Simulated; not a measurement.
# Al3Ni2: substituted relatives, part 3 of 3

What happens to the structure of Al3Ni2 under Ni → Cu; Ni → Pt? Each swap replaces an element on all its sites; cell and atoms are relaxed again.

DFT PBEsol, scalar-relativistic, plane waves, PAW. Earlier steps stand in the parts before.

**8. The relaxation (Al3Pt2)**

Input file input.yaml:

```yaml
crystal:
  lattice:
    - [4.2114497522, 0.0, 0.0]
    - [-2.1057248761, 3.6472224721, 0.0]
    - [0.0, 0.0, 5.1680171355]
  atoms:
    - { symbol: Al, position: [0.0, 0.0, 0.0] }
    - { symbol: Al, position: [0.3333333333, 0.6666666667, 0.64661383] }
    - { symbol: Al, position: [0.6666666667, 0.3333333333, 0.35338617] }
    - { symbol: Pt, position: [0.3333333333, 0.6666666667, 0.1643298787] }
    - { symbol: Pt, position: [0.6666666667, 0.3333333333, 0.8356701213] }
basis:
  ecutwfc: 420
kpoints:
  mp_grid: { grid: [12, 12, 8] }
hamiltonian:
  xc: pbesol
scf:
  occupations: { method: gaussian, width: 0.1 }
output:
  forces: true
  stress: true
  eigenvalues: true
relax:
  adjacent_minimum: "off"
  f_tol: 0.01
  max_steps: 60
  cell: { stress_tol: 0.1 }
```

Command:

```console
dft run input.yaml --threads 1 --pin off --max-ram 2560MiB --backend cpu --events-out ev --progress --plain --runs-dir out
```

What it wrote:

```text
Warning: RAYON_NUM_THREADS=1 ignored (pool sized by the plan → 1); use --threads N
Engine: dft, x86_64-unknown-linux-gnu
Pseudopotentials: kind: paw
Pseudopotential: Al, paw, valence charge 3, recommended cutoff 420 eV (normal), Al.paw
Pseudopotential: Pt, paw, valence charge 18, recommended cutoff 420 eV (normal), Pt.paw
Functional definition: PBEsol
  exchange = pbesol_x
  correlation = pbesol_c
Crystal: 5 atoms, lattice volume = 79.381 Å³
Basis set: ecut = 420 eV, 1535 PW (Γ), exchange–correlation on 60×60×72 points (8 copies of the dense FFT grid, shifted against one another)
Bands: 28, of which v1, the nominal top of the filled ones, is band 23 counted from 1 (22 counted from 0)
Symmetry: 12 space group operations
Space group: P-3m1 (ITA 164), of the structure as read, at distance tolerance 4.3e-5 Å
k-points: 131 of 1152
Non-local potential: Al, projectors of the file, l = 0: 2, l = 1: 2, l = 2: 1
Non-local potential: Pt, projectors of the file, l = 0: 3, l = 1: 2, l = 2: 2, l = 3: 1
PAW form: soft (Blöchl's): semilocal exchange-correlation on the pseudo side does not see the compensation charge
PAW frozen core: Al, regenerated for the run's functional, and the local potential with it (the file was generated under x = pbe(κ = 0.804, μ = 0.2195149727645171), c = pbe(β = 0.06672455060314922))
PAW frozen core: Pt, regenerated for the run's functional, and the local potential with it (the file was generated under x = pbe(κ = 0.804, μ = 0.2195149727645171), c = pbe(β = 0.06672455060314922))
PAW one-centre angular grid: Al, 110 points (default); XC on 64 Gauss nodes
PAW one-centre angular grid: Pt, 590 points (default); XC on 64 Gauss nodes
Initial density: superposition of atomic densities (neutral atoms: chi_scale 0, normalization atom), corrected by the library's trained network
Initial wavefunctions: pseudopotential atomic-orbital guess
Functional: x = pbesol(κ = 0.804, μ = 0.12345679012345678), c = pbesol(β = 0.046)
SCF iter   1: F=—  HF=-26346.227231 eV  |F-HF|=—  |Δ(HF+E_count)|=         —  Δρ=3.82e-3  dr2=1.45e-2  ethr=1.77e-3  ⟨swp⟩=6.3  Hψ=16685  notcnv=0
preconditioner: auto → Kerker (q_TF=auto, 2.482 Å⁻¹)  [metal: Δε(μ)=0.055 eV  Ē_g=8.032 eV  σ=0.100 eV  W_gap=0.30  n_scr=22 (ndim 8)  ℏωp=22.4 eV  f_vac=0.004  D(μ)=1.14/eV (n_scr^D=2)]
SCF iter   2: F=—  HF=-26346.225695 eV  |F-HF|=—  |Δ(HF+E_count)|=   1.54e-3  Δρ=1.96e-3  dr2=3.24e-3  ethr=3.21e-5  ⟨swp⟩=1.6  Hψ=4999  notcnv=0
SCF iter   3: F=—  HF=-26346.225247 eV  |F-HF|=—  |Δ(HF+E_count)|=   4.48e-4  Δρ=6.03e-4  dr2=5.31e-4  ethr=7.21e-6  ⟨swp⟩=2.1  Hψ=5134  notcnv=0
SCF iter   4: F=—  HF=-26346.225156 eV  |F-HF|=—  |Δ(HF+E_count)|=   9.16e-5  Δρ=1.43e-4  dr2=1.51e-5  ethr=1.18e-6  ⟨swp⟩=2.0  Hψ=5054  notcnv=0
SCF iter   5: F=—  HF=-26346.225150 eV  |F-HF|=—  |Δ(HF+E_count)|=   5.95e-6  Δρ=3.12e-5  dr2=1.33e-6  ethr=3.36e-8  ⟨swp⟩=2.0  Hψ=5351  notcnv=0
SCF iter   6: F=—  HF=-26346.225150 eV  |F-HF|=—  |Δ(HF+E_count)|=   3.43e-7  Δρ=9.15e-6  dr2=1.40e-7  ethr=2.96e-9  ⟨swp⟩=2.0  Hψ=5213  notcnv=0
SCF iter   7: F=-26346.225150 eV  HF=-26346.225150 eV  |F-HF|=9.69e-9  |Δ(HF+E_count)|=  6.04e-10  Δρ=2.73e-6  dr2=1.74e-8  ethr=2.22e-10  ⟨swp⟩=8.2  Hψ=15517  notcnv=0
SCF 1 converged in 7 iterations: F = -26346.225150 eV  dr2 = 1.74e-8
relax step   1: F+E_penalty+E_count = -26346.22515021 eV  Δ(F+E_penalty+E_count) = +0.000e0 eV  max|allowed force component| = 1.570e-2 eV/Å  Δτ_max = 0.0000 Å  P = -0.007 GPa  Ω = 79.381 Å³  (7 SCF iters, dr2 threshold 1.00e-7 eV, accepted)
Crystal: 5 atoms, lattice volume = 79.362 Å³
Initial density: handed on by an earlier stage of this run
Initial wavefunctions: those handed on with the density
iter 1 solved again at ethr=8.46e-8 eV; its pass at ethr=3.10e-3 eV (dr2=3.81e-5 eV) is discarded
SCF iter   1: F=—  HF=-26346.225500 eV  |F-HF|=—  |Δ(HF+E_count)|=         —  Δρ=2.02e-4  dr2=3.63e-5  ethr=8.46e-8  ⟨swp⟩=3.0  Hψ=19706  notcnv=0
preconditioner: auto → Kerker (q_TF=auto, 2.482 Å⁻¹)  [metal: Δε(μ)=0.040 eV  Ē_g=8.012 eV  σ=0.100 eV  W_gap=0.22  n_scr=22 (ndim 8)  ℏωp=22.4 eV  f_vac=0.002  D(μ)=1.18/eV (n_scr^D=2)]
SCF iter   2: F=—  HF=-26346.225483 eV  |F-HF|=—  |Δ(HF+E_count)|=   1.70e-5  Δρ=1.18e-4  dr2=1.38e-5  ethr=8.06e-8  ⟨swp⟩=1.0  Hψ=3668  notcnv=0
SCF iter   3: F=—  HF=-26346.225479 eV  |F-HF|=—  |Δ(HF+E_count)|=   4.04e-6  Δρ=2.57e-5  dr2=1.02e-6  ethr=3.06e-8  ⟨swp⟩=2.7  Hψ=5471  notcnv=0
SCF iter   4: F=-26346.225479 eV  HF=-26346.225479 eV  |F-HF|=3.67e-8  |Δ(HF+E_count)|=   3.03e-7  Δρ=7.73e-6  dr2=6.61e-8  ethr=1.05e-9  ⟨swp⟩=5.2  Hψ=14717  notcnv=0
SCF 2 converged in 4 iterations: F = -26346.225479 eV  dr2 = 6.61e-8
relax step   2: F+E_penalty+E_count = -26346.22547881 eV  Δ(F+E_penalty+E_count) = -3.286e-4 eV  max|allowed force component| = 7.301e-3 eV/Å  Δτ_max = 0.0008 Å  P = +0.006 GPa  Ω = 79.362 Å³  energy of the carried Pulay correction = +6.636e-6 eV  (4 SCF iters, dr2 threshold 4.72e-7 eV, accepted)
Initial wavefunctions: pseudopotential atomic-orbital guess (no wavefunctions were taken with the density)
iter 1 solved again at ethr=9.09e-8 eV; its pass at ethr=3.10e-3 eV (dr2=4.09e-5 eV) is discarded
SCF iter   1: F=—  HF=-26346.225483 eV  |F-HF|=—  |Δ(HF+E_count)|=         —  Δρ=9.27e-6  dr2=8.26e-8  ethr=9.09e-8  ⟨swp⟩=3.6  Hψ=26595  notcnv=0
preconditioner: auto → Kerker (q_TF=auto, 2.482 Å⁻¹)  [metal: Δε(μ)=0.039 eV  Ē_g=8.013 eV  σ=0.100 eV  W_gap=0.22  n_scr=22 (ndim 8)  ℏωp=22.4 eV  f_vac=0.002  D(μ)=1.18/eV (n_scr^D=2)]
SCF iter   2: F=—  HF=-26346.225474 eV  |F-HF|=—  |Δ(HF+E_count)|=   8.43e-6  Δρ=5.53e-6  dr2=3.08e-8  ethr=1.83e-10  ⟨swp⟩=2.5  Hψ=6521  notcnv=0
SCF iter   3: F=—  HF=-26346.225474 eV  |F-HF|=—  |Δ(HF+E_count)|=   6.15e-9  Δρ=1.60e-6  dr2=3.88e-9  ethr=6.85e-11  ⟨swp⟩=1.8  Hψ=4484  notcnv=0
SCF iter   4: F=—  HF=-26346.225474 eV  |F-HF|=—  |Δ(HF+E_count)|=  7.28e-10  Δρ=7.48e-7  dr2=4.26e-10  ethr=8.63e-12  ⟨swp⟩=2.4  Hψ=5143  notcnv=0
SCF iter   5: F=-26346.225474 eV  HF=-26346.225474 eV  |F-HF|=1.46e-11  |Δ(HF+E_count)|=  7.28e-12  Δρ=1.81e-7  dr2=3.51e-11  ethr=1.00e-12  ⟨swp⟩=4.9  Hψ=13601  notcnv=0
SCF 3 converged in 5 iterations: F = -26346.225474 eV  dr2 = 3.51e-11
relax step   3: F+E_penalty+E_count = -26346.22547436 eV  Δ(F+E_penalty+E_count) = +4.449e-6 eV  max|allowed force component| = 7.306e-3 eV/Å  Δτ_max = 0.0000 Å  P = +0.005 GPa  Ω = 79.362 Å³  stress off target by 4.02e-2 GPa  SCF on the basis re-selected at this cell (its energy is not comparable with the rows above)  (5 SCF iters)
basis re-selected at this cell: Δ(F+E_penalty+E_count) = +4.449e-6 eV, ΔP = -0.000 GPa vs the last step (what re-selecting the basis moved, of the pressure what is left beyond the Pulay correction that the steps carried, after the strain that the cell walked since its last selection, with what the two solves' SCF thresholds leave and, on support functions, any second-order correction that the steps lacked; it is no measure of the basis error at this ecutwfc). This SCF's stress stands 4.02e-2 GPa from its target on what of the cell is left free (relax.cell.stress_tol is 1.00e-1 GPa) and its largest allowed force component is 7.31e-3 eV/Å (relax.f_tol is 1.00e-2 eV/Å): within both
SCF converged after 5 iterations
Free energy (F): -26346.225474 eV
Harris-Foulkes:  -26346.225474 eV  (|F-HF|=1.46e-11)
Internal energy: -26346.219588 eV  (E = F + TS)
E sigma→0 (E₀):  -26346.222531 eV
Entropy (-TS):   -0.005886 eV (-1.177 meV/atom)
Fermi energy:    13.753337 eV
--- Per-component energies (eV) ---
  E_band       = -551.167755
  E_kinetic    = 1353.529885
  E_local      = -5259.427408  (includes V_loc(G=0)·N_el)
  E_nonlocal   = 431.620781
  E_hartree    = 2108.211839
  E_xc         = -643.984478
  E_vxc        = -699.097017  (∫ρ·V_xc dr)
  E_paw        = -19996.914855  (= ΣΔE_a)
  E_vpaw       = -594.217924  (= ΣTr[D̂ρ^β])
  E_aug_tail   = 0.000365  (compensation charges beyond the density's cutoff)
  E_ewald      = -4339.887095
  E_core_change = 0.631379  (= ΣΔE_core)
  E_smearing   = -0.005886  (= −TS)
  E_closure    = -0.000000  (closes the sum)
  Σ components = -26346.225474   (vs F -26346.225474, Δ=0.00e0)
--- Forces (eV/Å), atoms counted from 1 ---
  atom   1  Al     0.00000000    -0.00000000     0.00000000
  atom   2  Al     0.00000000     0.00000000     0.00722033
  atom   3  Al    -0.00000000     0.00000000    -0.00722033
  atom   4  Pt    -0.00000000    -0.00000000     0.00730577
  atom   5  Pt     0.00000000     0.00000000    -0.00730577
  max |Σ_I F_I| component: 1.85e-17 eV/Å
--- Stress (GPa, compression-positive) ---
       -0.011888       0.000000       0.000000
        0.000000      -0.011888       0.000000
        0.000000       0.000000       0.040186
  P = ⅓ Tr σ = 0.0055 GPa (0.055 kbar)
--- Band table (eV; the first three rows and the last of 131) ---
  k-point 0: bands = ["-85.3905", "-85.3843", "-39.6327", "-39.6052", "-39.6052", "-39.5824", "-39.5543", "-39.5543", "2.6724", "6.6335", "7.8791", "7.8791", "7.9006", "8.5193", "8.5193", "9.7439", "9.7439", "10.9344", "10.9344", "11.0172", "11.6181", "15.1911", "15.1911", "16.8119", "17.7832", "17.7832", "17.9057", "19.2667"]
  k-point 1: bands = ["-85.3905", "-85.3843", "-39.6326", "-39.6052", "-39.6052", "-39.5826", "-39.5543", "-39.5543", "2.7602", "6.4686", "7.8165", "7.8499", "7.8499", "8.5053", "8.5053", "9.8054", "9.8054", "10.5689", "10.9392", "10.9392", "12.4990", "15.2657", "15.2657", "16.6951", "17.7183", "17.7183", "17.8071", "19.1472"]
  k-point 2: bands = ["-85.3905", "-85.3843", "-39.6324", "-39.6052", "-39.6052", "-39.5831", "-39.5544", "-39.5544", "3.0111", "5.9707", "7.7361", "7.7874", "7.7874", "8.4644", "8.4644", "9.9748", "9.9748", "10.2563", "10.9246", "10.9246", "13.9121", "15.4975", "15.4975", "16.3995", "17.4979", "17.4979", "17.6146", "18.9002"]
  k-point 130: bands = ["-85.3873", "-85.3873", "-39.6305", "-39.6305", "-39.6148", "-39.5581", "-39.5581", "-39.5472", "6.6739", "6.9475", "6.9475", "7.3682", "7.3682", "8.3838", "9.0223", "9.1407", "9.1407", "10.0047", "10.8032", "10.8032", "11.3197", "11.3197", "11.3541", "14.0680", "18.7077", "19.8877", "19.8877", "21.0435"]
--- Relaxed structure (2 steps of the walk, 2 accepted, 1 SCFs on fresh bases) ---
  F+E_penalty+E_count = -26346.22547436 eV   max|allowed force component| = 7.306e-3 eV/Å   (the final SCF, on the basis selected at the relaxed cell)
  cell:  # Å, volume = 79.3620 Å³
    - [4.207113396611832, 4.026164857807119e-33, 3.6968047383209973e-19]
    - [-2.103556698305916, 3.643467078067683, -1.84840236916049e-19]
    - [4.53647825773903e-19, 9.881295135869286e-33, 5.177424525261815]
  atoms:
    - { symbol: Al, position: [1.3705561485098153e-35, 2.6402693544228208e-36, 0.0] }
    - { symbol: Al, position: [0.33333333333333326, 0.6666666666666665, 0.646459704964907] }
    - { symbol: Al, position: [0.6666666666666666, 0.33333333333333326, 0.35354029503509277] }
    - { symbol: Pt, position: [0.33333333333333326, 0.6666666666666665, 0.16427263827665942] }
    - { symbol: Pt, position: [0.6666666666666666, 0.33333333333333326, 0.8357273617233405] }
```

Run time: 32 s. Hardware: 1 thread of AMD EPYC 7R43 (Zen 3), shared host; peak memory 0.57 GiB.

Step by step:

```csv
step,energy from step 1 (eV/cell),largest force component (eV/Å),pressure (GPa),volume (Å³)
1,0.0000,0.0157,-0.01,79.38
2,-0.0003,0.0073,0.01,79.36
3,-0.0003,0.0073,0.01,79.36
```

Step 1 is the start. Step 3 repeats the geometry before it on a plane-wave basis chosen anew for that cell, so its energy need not be comparable with the rows above.

|  | before | after | change |
| --- | --- | --- | --- |
| a (Å) | 4.211 | 4.207 | -0.1 % |
| b (Å) | 4.211 | 4.207 | -0.1 % |
| c (Å) | 5.168 | 5.177 | +0.2 % |
| volume (Å³/atom) | 15.88 | 15.87 | 0.0 % |
| shortest distance (Å) | 2.492 | 2.496 | +0.2 % |
| space group (0.01 Å) | P-3m1 | P-3m1 | same |

The run keeps the 12 symmetry operations of the start, so it could not have lowered the symmetry.

**9. Side by side**

| swap | formula | volume (Å³/atom) | a (Å) | b (Å) | c (Å) | gap (eV) | space group | ΔH_f (eV/atom) |
| --- | --- | --- | --- | --- | --- | --- | --- | --- |
| none | Al3Ni2 | 13.49 | 4.003 | 4.003 | 4.859 | metal | P-3m1 (164) | -0.620 |
| Ni → Cu | Al3Cu2 | 14.49 | 4.099 | 4.099 | 4.980 | metal | P-3m1 (164) | -0.169 |
| Ni → Pt | Al3Pt2 | 15.87 | 4.207 | 4.207 | 5.177 | metal | P-3m1 (164) | -0.986 |

Lengths are those of the computed cell. ΔH_f is taken against the elements in their standard states, computed with the same functional; temperature and zero-point motion are left out.

**10. Outcome**

This closing draws on all 3 parts.

```
        quantity                                                value
Ni → Cu (Al3Cu2)  14.49 Å³/atom, gap none (metal), ΔH_f -0.17 eV/atom
Ni → Pt (Al3Pt2)  15.87 Å³/atom, gap none (metal), ΔH_f -0.99 eV/atom
```

In words: The volume per atom runs from +7.5 % (Al3Cu2) to +17.7 % (Al3Pt2) against the relaxed parent. All of them are metals at this level. Al3Pt2 has the lowest formation energy in this structure (-0.99 eV/atom). A negative value alone does not show stability: other structures and competing compounds were not computed. Spin-orbit coupling is left out for Pt. The final runs have no spin polarisation, so no magnetic state was tried and one may lie lower.
